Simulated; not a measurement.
# SrCo2As2 (I4/mmm): equation of state, part 4 of 4

How stiff is SrCo2As2 (I4/mmm)? Energies and pressures are computed at volumes on both sides of the relaxed cell and fitted.

DFT LDA, scalar-relativistic, plane waves, PAW. Earlier steps stand in the parts before.

**5. Volume × 1.040**

input.yaml reads:

```yaml
crystal:
  lattice:
    - [-1.9314837117, 1.9314837117, 5.8779495305]
    - [1.9314837117, -1.9314837117, 5.8779495305]
    - [1.9314837117, 1.9314837117, -5.8779495305]
  atoms:
    - { symbol: Sr, position: [0.0, 0.0, 0.0] }
    - { symbol: Co, position: [0.75, 0.25, 0.5], spin: 0.33 }
    - { symbol: Co, position: [0.25, 0.75, 0.5], spin: 0.33 }
    - { symbol: As, position: [0.3554071024, 0.3554071024, 0.0] }
    - { symbol: As, position: [0.6445928976, 0.6445928976, 0.0] }
basis:
  ecutwfc: 420
  ecutrho_ratio: 4
kpoints:
  mp_grid: { grid: [14, 14, 14] }
hamiltonian:
  xc: lda
scf:
  occupations: { method: gaussian, width: 0.05 }
output:
  forces: true
  stress: true
  eigenvalues: true
  populations: true
magnetization:
  spin_polarized: true
relax:
  f_tol: 0.01
  max_steps: 40
  cell: { stress_tol: 0.1, fix: [volume] }
```

Command:

```
$ dft run input.yaml --threads 2 --pin off --max-ram 5120MiB --backend cpu --events-out ev --progress --plain --runs-dir out
```

The log of the run:

```text
Warning: RAYON_NUM_THREADS=2 ignored (pool sized by the plan → 2); use --threads N
basis.fft_grid_basis auto: the FFT boxes are laid along the combinations [[1, 0, 1], [0, 1, 1], [0, 0, 1]] of the cell's own vectors, 3.863, 3.863 and 6.482 Å long. The dense box has 27×27×45 points. Along the cell's own vectors, as sized, it would have 45×45×45, 2.78 times as many. Of the 16 symmetry operations that the crystal satisfies within crystal.symmetry.tolerance (time reversal apart; of a slab, those that keep its plane) the dense box along the cell's own vectors carries 16, and the one as laid loses 12 of those. basis.fft_grid_basis: typed keeps the cell's own vectors: state it where this run's energies or levels are differenced outside the engine with another run's, or held beside a run that keeps those vectors.
Engine: dft, aarch64-unknown-linux-gnu
Pseudopotentials: kind: paw
Pseudopotential: Sr, paw, valence charge 10, recommended cutoff 420 eV (normal), Sr.paw
Pseudopotential: Co, paw, valence charge 17, recommended cutoff 420 eV (normal), Co.paw
Pseudopotential: As, paw, valence charge 15, recommended cutoff 420 eV (normal), As.paw
Functional definition: SPW92
  exchange = slater_x
  correlation = pw_c
Crystal: 5 atoms, lattice volume = 87.714 Å³
Basis set: ecut = 420 eV, 1719 PW (Γ), FFT grids on a1+a3, a2+a3, a3
Bands: 45, of which v1, the nominal top of the filled ones, is band 37 counted from 1 (36 counted from 0)
Symmetry: 16 space group operations
Space group: I4/mmm (ITA 139), of the structure as read, at distance tolerance 4.4e-5 Å
Magnetic group: BNS 139.531 (UNI 1191), of the structure as read, at distance tolerance 4.4e-5 Å
k-points: 244 of 2744
Non-local potential: Sr, projectors of the file, l = 0: 3, l = 1: 2, l = 2: 2
Non-local potential: Co, projectors of the file, l = 0: 3, l = 1: 2, l = 2: 3, l = 3: 1
Non-local potential: As, projectors of the file, l = 0: 2, l = 1: 2, l = 2: 3, l = 3: 1
PAW form: soft (Blöchl's): semilocal exchange-correlation on the pseudo side does not see the compensation charge
PAW frozen core: Sr, regenerated for the run's functional, and the local potential with it (the file was generated under x = pbe(κ = 0.804, μ = 0.2195149727645171), c = pbe(β = 0.06672455060314922))
PAW frozen core: Co, regenerated for the run's functional, and the local potential with it (the file was generated under x = pbe(κ = 0.804, μ = 0.2195149727645171), c = pbe(β = 0.06672455060314922))
PAW frozen core: As, regenerated for the run's functional, and the local potential with it (the file was generated under x = pbe(κ = 0.804, μ = 0.2195149727645171), c = pbe(β = 0.06672455060314922))
PAW one-centre angular grid: Sr, 110 points (default); XC on 64 Gauss nodes
PAW one-centre angular grid: Co, 590 points (default); XC on 64 Gauss nodes
PAW one-centre angular grid: As, 590 points (default); XC on 64 Gauss nodes
Initial density: superposition of atomic densities (chi_scale 0.1, normalization cell, long waves kept (reshape's long-wave potential 0.02 eV rms))
Starting moments: Σ|m| = 0.66 μB on 2 of 5 sites
Initial wavefunctions: pseudopotential atomic-orbital guess
Functional: x = slater, c = lda
SCF iter   1: F=—  HF=-23121.689273 eV  |F-HF|=—  |Δ(HF+E_count)|=         —  Δρ=7.92e-2 (↑7.92e-2 ↓6.59e-2)  dr2=1.56e1  dr2_m=4.10e-2  M=0.369 μB ∫|m|=0.481 μB  β_m=0.30  ethr=3.10e-3  ⟨swp⟩=7.8  Hψ=95193  notcnv=0  defer=22
Mixer restart at iter 1: flushing history
preconditioner: auto → Kerker (q_TF=auto, 2.652 Å⁻¹)  [metal: Δε(μ)=0.008 eV  Ē_g=8.995 eV  σ=0.050 eV  W_gap=0.09  n_scr=32 (ndim 8)  ℏωp=23.8 eV  f_vac=0.000  D(μ)=3.34/eV (n_scr^D=32)]
spin=Collinear: Kerker preconditioning applied to the charge; magnetization (m = ρ↑ − ρ↓) channel mixes plain (no charge-response kernel on spin).
SCF iter   2: F=—  HF=-23117.419431 eV  |F-HF|=—  |Δ(HF+E_count)|=    4.27e0  Δρ=1.49e-2 (↑1.30e-2 ↓1.49e-2)  dr2=1.11e0  dr2_m=1.17e-2  M=0.424 μB ∫|m|=0.501 μB  β_m=0.30  ethr=3.10e-3  ⟨swp⟩=3.0  Hψ=48609  notcnv=0  defer=1423
SCF iter   3: F=—  HF=-23118.287736 eV  |F-HF|=—  |Δ(HF+E_count)|=   8.68e-1  Δρ=1.37e-2 (↑1.14e-2 ↓1.37e-2)  dr2=5.26e-1  dr2_m=7.05e-3  M=0.473 μB ∫|m|=0.527 μB  β_m=0.64  ethr=1.50e-3  ⟨swp⟩=2.2  Hψ=28340  notcnv=0  defer=1316
SCF iter   4: F=—  HF=-23120.315676 eV  |F-HF|=—  |Δ(HF+E_count)|=    2.03e0  Δρ=2.12e-2 (↑2.12e-2 ↓1.62e-2)  dr2=1.20e0  dr2_m=7.72e-3  M=0.577 μB ∫|m|=0.608 μB  β_m=0.82  ethr=7.11e-4  ⟨swp⟩=3.0  Hψ=33043  notcnv=0  defer=1313
SCF iter   5: F=—  HF=-23120.662656 eV  |F-HF|=—  |Δ(HF+E_count)|=   3.47e-1  Δρ=6.95e-3 (↑5.45e-3 ↓6.95e-3)  dr2=7.21e-2  dr2_m=1.46e-3  M=0.630 μB ∫|m|=0.675 μB  β_m=0.81  ethr=7.11e-4  ⟨swp⟩=3.0  Hψ=48871  notcnv=0  defer=1332
SCF iter   6: F=—  HF=-23120.660691 eV  |F-HF|=—  |Δ(HF+E_count)|=         —  Δρ=3.04e-3 (↑3.04e-3 ↓2.38e-3)  dr2=2.69e-2  dr2_m=4.13e-3  M=0.661 μB ∫|m|=0.711 μB  β_m=0.81  ethr=9.74e-5  ⟨swp⟩=2.0  Hψ=40702  notcnv=0  defer=1350
Mixer restart at iter 6: flushing history
SCF iter   7: F=—  HF=-23120.659015 eV  |F-HF|=—  |Δ(HF+E_count)|=   1.68e-3  Δρ=2.00e-3 (↑1.26e-3 ↓2.00e-3)  dr2=8.88e-3  dr2_m=1.65e-4  M=0.658 μB ∫|m|=0.714 μB  β_m=0.84  ethr=3.64e-5  ⟨swp⟩=2.0  Hψ=38662  notcnv=0  defer=1350
SCF iter   8: F=—  HF=-23120.658776 eV  |F-HF|=—  |Δ(HF+E_count)|=   2.38e-4  Δρ=2.18e-3 (↑2.18e-3 ↓1.45e-3)  dr2=1.20e-2  dr2_m=1.15e-4  M=0.665 μB ∫|m|=0.721 μB  β_m=0.68  ethr=1.20e-5  ⟨swp⟩=2.0  Hψ=42667  notcnv=0  defer=1350
SCF iter   9: F=—  HF=-23120.656280 eV  |F-HF|=—  |Δ(HF+E_count)|=   2.50e-3  Δρ=1.25e-3 (↑1.25e-3 ↓5.91e-4)  dr2=1.79e-3  dr2_m=1.13e-4  M=0.655 μB ∫|m|=0.714 μB  β_m=0.62  ethr=1.20e-5  ⟨swp⟩=2.0  Hψ=31565  notcnv=0  defer=1377
SCF iter  10: F=—  HF=-23120.656429 eV  |F-HF|=—  |Δ(HF+E_count)|=   1.49e-4  Δρ=6.98e-4 (↑6.98e-4 ↓2.34e-4)  dr2=5.48e-4  dr2_m=5.67e-5  M=0.654 μB ∫|m|=0.713 μB  β_m=0.81  ethr=2.42e-6  ⟨swp⟩=2.2  Hψ=28314  notcnv=0  defer=1367
SCF iter  11: F=—  HF=-23120.656508 eV  |F-HF|=—  |Δ(HF+E_count)|=   7.87e-5  Δρ=6.88e-5 (↑4.23e-5 ↓6.88e-5)  dr2=9.38e-6  dr2_m=1.09e-6  M=0.651 μB ∫|m|=0.710 μB  β_m=0.77  ethr=7.41e-7  ⟨swp⟩=2.0  Hψ=28265  notcnv=0  defer=1349
SCF iter  12: F=—  HF=-23120.656509 eV  |F-HF|=—  |Δ(HF+E_count)|=   5.84e-7  Δρ=1.41e-4 (↑1.41e-4 ↓1.22e-4)  dr2=4.55e-5  dr2_m=1.22e-7  M=0.651 μB ∫|m|=0.710 μB  β_m=0.77  ethr=1.27e-8  ⟨swp⟩=2.0  Hψ=40262  notcnv=0  defer=1347
SCF iter  13: F=—  HF=-23120.656510 eV  |F-HF|=—  |Δ(HF+E_count)|=   1.22e-6  Δρ=1.46e-5 (↑9.51e-6 ↓1.46e-5)  dr2=3.24e-7  dr2_m=7.23e-8  M=0.651 μB ∫|m|=0.709 μB  β_m=0.88  ethr=1.27e-8  ⟨swp⟩=2.0  Hψ=40091  notcnv=0  defer=1351
SCF iter  14: F=—  HF=-23120.656510 eV  |F-HF|=—  |Δ(HF+E_count)|=   7.20e-8  Δρ=1.28e-5 (↑1.28e-5 ↓5.80e-6)  dr2=2.99e-7  dr2_m=1.12e-8  M=0.651 μB ∫|m|=0.709 μB  β_m=0.90  ethr=4.38e-10  ⟨swp⟩=2.0  Hψ=34217  notcnv=0  defer=1352
SCF iter  15: F=—  HF=-23120.656510 eV  |F-HF|=—  |Δ(HF+E_count)|=   1.32e-8  Δρ=2.41e-6 (↑2.41e-6 ↓1.65e-6)  dr2=1.05e-8  dr2_m=1.53e-10  M=0.651 μB ∫|m|=0.709 μB  β_m=0.95  ethr=4.04e-10  ⟨swp⟩=2.0  Hψ=25975  notcnv=0  defer=1352
SCF iter  16: F=-23120.656510 eV  HF=-23120.656510 eV  |F-HF|=1.72e-8  |Δ(HF+E_count)|=   1.08e-9  Δρ=2.74e-6 (↑2.74e-6 ↓2.01e-6)  dr2=1.90e-8  dr2_m=1.22e-10  M=0.651 μB ∫|m|=0.709 μB  ethr=1.42e-11  ⟨swp⟩=8.7  Hψ=86641  notcnv=0
SCF 1 converged in 16 iterations: F = -23120.656510 eV  dr2 = 1.90e-8
relax step   1: F+E_penalty+E_count = -23120.65650992 eV  Δ(F+E_penalty+E_count) = +0.000e0 eV  max|allowed force component| = 2.053e-1 eV/Å  Δτ_max = 0.0000 Å  P = -3.803 GPa  Ω = 87.714 Å³  fix = [volume]  reactions: volume -3.803 GPa  (16 SCF iters, dr2 threshold 1.00e-7 eV, accepted)
[... 17 lines left out ...]
relax step   2: F+E_penalty+E_count = -23120.65952717 eV  Δ(F+E_penalty+E_count) = -3.017e-3 eV  max|allowed force component| = 6.464e-2 eV/Å  Δτ_max = 0.0105 Å  P = -3.376 GPa  Ω = 87.714 Å³  energy of the carried Pulay correction = +2.791e-17 eV  fix = [volume]  reactions: volume -3.376 GPa  (9 SCF iters, dr2 threshold 5.00e-7 eV, accepted)
[... 13 lines left out ...]
relax step   3: F+E_penalty+E_count = -23120.65986284 eV  Δ(F+E_penalty+E_count) = -3.357e-4 eV  max|allowed force component| = 1.676e-3 eV/Å  Δτ_max = 0.0049 Å  P = -3.170 GPa  Ω = 87.714 Å³  energy of the carried Pulay correction = -2.791e-17 eV  fix = [volume]  reactions: volume -3.170 GPa  (9 SCF iters, dr2 threshold 2.61e-7 eV, accepted)
[... 13 lines left out ...]
relax step   4: F+E_penalty+E_count = -23120.65987026 eV  Δ(F+E_penalty+E_count) = -7.422e-6 eV  max|allowed force component| = 1.653e-3 eV/Å  Δτ_max = 0.0000 Å  P = -3.169 GPa  Ω = 87.714 Å³  fix = [volume]  reactions: volume -3.169 GPa  stress off target by 9.84e-3 GPa on what of the cell is left free  SCF on the basis re-selected at this cell (its energy is not comparable with the rows above)  (7 SCF iters)
basis re-selected at this cell: Δ(F+E_penalty+E_count) = -7.422e-6 eV, ΔP = +0.001 GPa vs the last step (what re-selecting the basis moved, of the pressure what is left beyond the Pulay correction that the steps carried, after the strain that the cell walked since its last selection, with what the two solves' SCF thresholds leave and, on support functions, any second-order correction that the steps lacked; it is no measure of the basis error at this ecutwfc). This SCF's stress stands 9.84e-3 GPa from its target on what of the cell is left free (relax.cell.stress_tol is 1.00e-1 GPa) and its largest allowed force component is 1.65e-3 eV/Å (relax.f_tol is 1.00e-2 eV/Å): within both
an SCF from antiferromagnetic starting moments (0.00, -0.33, 0.33, 0.00, 0.00 Bohr magnetons, atom by atom) was not made, so that it is not known whether that order lies lower: the deck asks for what bars it, or types moments that do (magnetization.spin_polarized, in the input reference, names some of the keys), or the run goes by scf.lower_state_search: light, the default, which as a rule tries one only behind a close that has lost an order of both signs, or on which an open d or half-filled 4f shell of a PAW file has lost a moment that was set nearer to Hund's than to what is left; or, under a Hubbard U, one that names an f shell that the input leaves bare beside given moments, or a larger moment for a shell of low spin that is given one. standard, with a start from the atoms, tries one behind each close (in a relaxation, ahead of its steps or at their end). To set out from that order, type those moments (crystal.atoms[].spin; where shells were raised to Hund's moment, beside crystal.symmetry.detect: false) under scf.lower_state_search: light. The bands of the close that named these starting moments, or of the one ahead of a search that led to it (under cold or Methfessel-Paxton smearing those of the Gaussian ahead of it) read a cost of +29.00 meV for the turn to them, carried on from a small turn (+29.00 by the pairs of d shells alone)
SCF converged after 7 iterations
Magnetization: 0.6650 μB (37.3325 up, 36.6675 down)
Absolute magnetization: 0.7226 μB (∫|ρ↑−ρ↓|, with the PAW one-centre terms)
Spin contamination: 0.0102 ħ² per cell (⟨S²⟩ above its minimum at these occupations)
Per-site moments (μB) at R_I (Å): [(0.007790218764609501, 1.3301460767142979), (0.32454839569788724, 0.9430042051833253), (0.32454839569788746, 0.9430042051833253), (-0.001143295064624331, 0.9430042051833254), (-0.0011432950646243284, 0.9430042051833253)]
Free energy (F): -23120.659870 eV
Harris-Foulkes:  -23120.659870 eV  (|F-HF|=1.42e-10)
Internal energy: -23120.654980 eV  (E = F + TS)
E sigma→0 (E₀):  -23120.657425 eV
Entropy (-TS):   -0.004890 eV (-0.978 meV/atom)
Fermi energy:    13.234668 eV
--- Per-component energies (eV) ---
  E_band       = -1098.103243
  E_kinetic    = 1371.023953
  E_local      = -13113.182492  (includes V_loc(G=0)·N_el)
  E_nonlocal   = -195.082193
  E_hartree    = 6078.347908
  E_xc         = -647.959281
  E_vxc        = -734.524340  (∫ρ·V_xc dr)
  E_paw        = -9017.983489  (= ΣΔE_a)
  E_vpaw       = -583.032537  (= ΣTr[D̂ρ^β])
  E_aug_tail   = 0.000049  (compensation charges beyond the density's cutoff)
  E_ewald      = -7601.100532
  E_core_change = 5.281097  (= ΣΔE_core)
  E_smearing   = -0.004890  (= −TS)
  E_closure    = 0.000000  (closes the sum)
  Σ components = -23120.659870   (vs F -23120.659870, Δ=0.00e0)
--- Forces (eV/Å), atoms counted from 1 ---
  atom   1  Sr    -0.00000000    -0.00000000     0.00000000
  atom   2  Co     0.00000000     0.00000000     0.00000000
  atom   3  Co     0.00000000     0.00000000    -0.00000000
  atom   4  As    -0.00000000    -0.00000000     0.00165346
  atom   5  As    -0.00000000     0.00000000    -0.00165346
  max |Σ_I F_I| component: 6.83e-18 eV/Å
--- Stress (GPa, compression-positive) ---
       -3.174233       0.000000      -0.000000
        0.000000      -3.174233       0.000000
       -0.000000       0.000000      -3.159477
  P = ⅓ Tr σ = -3.1693 GPa (-31.693 kbar)
--- Band table (eV; the first three rows and the last of 488) ---
  k-point 0 ↑: bands = ["-81.0520", "-81.0399", "-44.8798", "-44.8798", "-44.8154", "-44.8154", "-44.6288", "-44.6148", "-22.5421", "-22.5421", "-22.5417", "-22.5417", "-22.5346", "-22.5320", "-22.5308", "-22.5276", "-22.5188", "-22.5165", "-22.1376", "-4.2672", "-4.1375", "-4.1375", "0.1163", "2.1853", "7.3122", "9.1218", "9.3791", "9.3791", "10.0345", "10.1612", "10.1612", "11.7158", "11.7352", "12.2445", "12.4525", "12.4525", "12.7300", "13.8650", "15.3852", "15.3852", "15.9625", "16.3276", "17.6728", "17.6821", "17.8869"]
[... 3 lines left out ...]
--- Relaxed structure (3 steps of the walk, 3 accepted, 1 SCFs on fresh bases) ---
  F+E_penalty+E_count = -23120.65987026 eV   max|allowed force component| = 1.653e-3 eV/Å   (the final SCF, on the basis selected at the relaxed cell)
  cell:  # Å, volume = 87.7138 Å³
    - [-1.928411008980749, 1.928411008980749, 5.896696136534559]
    - [1.928411008980749, -1.928411008980749, 5.896696136534559]
    - [1.928411008980749, 1.928411008980749, -5.896696136534559]
  atoms:
    - { symbol: Sr, position: [2.951239147215416e-20, 2.9512391472154204e-20, 4.3731314719886006e-35] }
    - { symbol: Co, position: [0.7499999999999999, 0.25000000000000006, 0.49999999999999994] }
    - { symbol: Co, position: [0.25000000000000006, 0.7499999999999999, 0.49999999999999994] }
    - { symbol: As, position: [0.3541042373656422, 0.3541042373656422, 3.090362359441057e-35] }
    - { symbol: As, position: [0.6458957626343578, 0.6458957626343578, 4.266733396059061e-35] }
--- Löwdin populations: 5 sites ---
  site symbol       q [e]    m [muB]
     0     Sr      8.4124     0.0021
     1     Co     16.6510     0.3218
     2     Co     16.6510     0.3218
     3     As     15.7031     0.0146
     4     As     15.7031     0.0146
  spilling = 0.011885 (of n_electrons = 74.000000)
```

Run time: 4.3 min. Hardware: 2 threads of Arm Neoverse V2, shared host; peak memory 1.4 GiB.

Relaxation path:

| step | energy from step 1 (meV/atom) | largest force component (eV/Å) | pressure (GPa) | volume (Å³/atom) |
| --- | --- | --- | --- | --- |
| 1 | 0.0 | 0.205 | -3.80 | 17.543 |
| 2 | -0.6 | 0.065 | -3.38 | 17.543 |
| 3 | -0.7 | 0.002 | -3.17 | 17.543 |
| 4 | -0.7 | 0.002 | -3.17 | 17.543 |

Step 1 is the start. Step 4 repeats the geometry before it on a plane-wave basis chosen anew for the final cell, which leaves the energy as it was. The run keeps the 16 symmetry operations that it found, so it can't reach a distortion that breaks them.

In short: volume 17.543 Å³/atom, pressure -3.17 GPa, metallic, moments in the atoms' spheres Co 0.32 μB.

**6. Energy and pressure against volume**

Energies have the smearing extrapolated to zero and count from the lowest point.

| volume (Å³/atom) | energy (meV/atom) | pressure (GPa) | gap (eV) | moment of atom 2 (μB) |
| --- | --- | --- | --- | --- |
| 16.193 | 7.24 | 3.80 | metal | 0.00 |
| 16.531 | 1.96 | 1.85 | metal | 0.24 |
| 16.868 | 0.00 | 0.00 | metal | 0.28 |
| 17.205 | 1.79 | -1.67 | metal | 0.30 |
| 17.543 | 6.93 | -3.17 | metal | 0.33 |

volume (Å³/atom), energy (meV/atom) and a bar:
```
    16.19        7.2 ##############################
    16.53        2.0 ########
    16.87        0.0 
    17.21        1.8 #######
    17.54        6.9 #############################
```

**7. What came out**

The summary covers parts 1 to 4.

| quantity | value |
| --- | --- |
| fit | poor, no modulus quoted |

The points don't follow one smooth curve, or give an unlikely pressure derivative, as when the electronic state or the structure changes between volumes; no modulus is quoted. These are values at 0 K without zero-point motion.
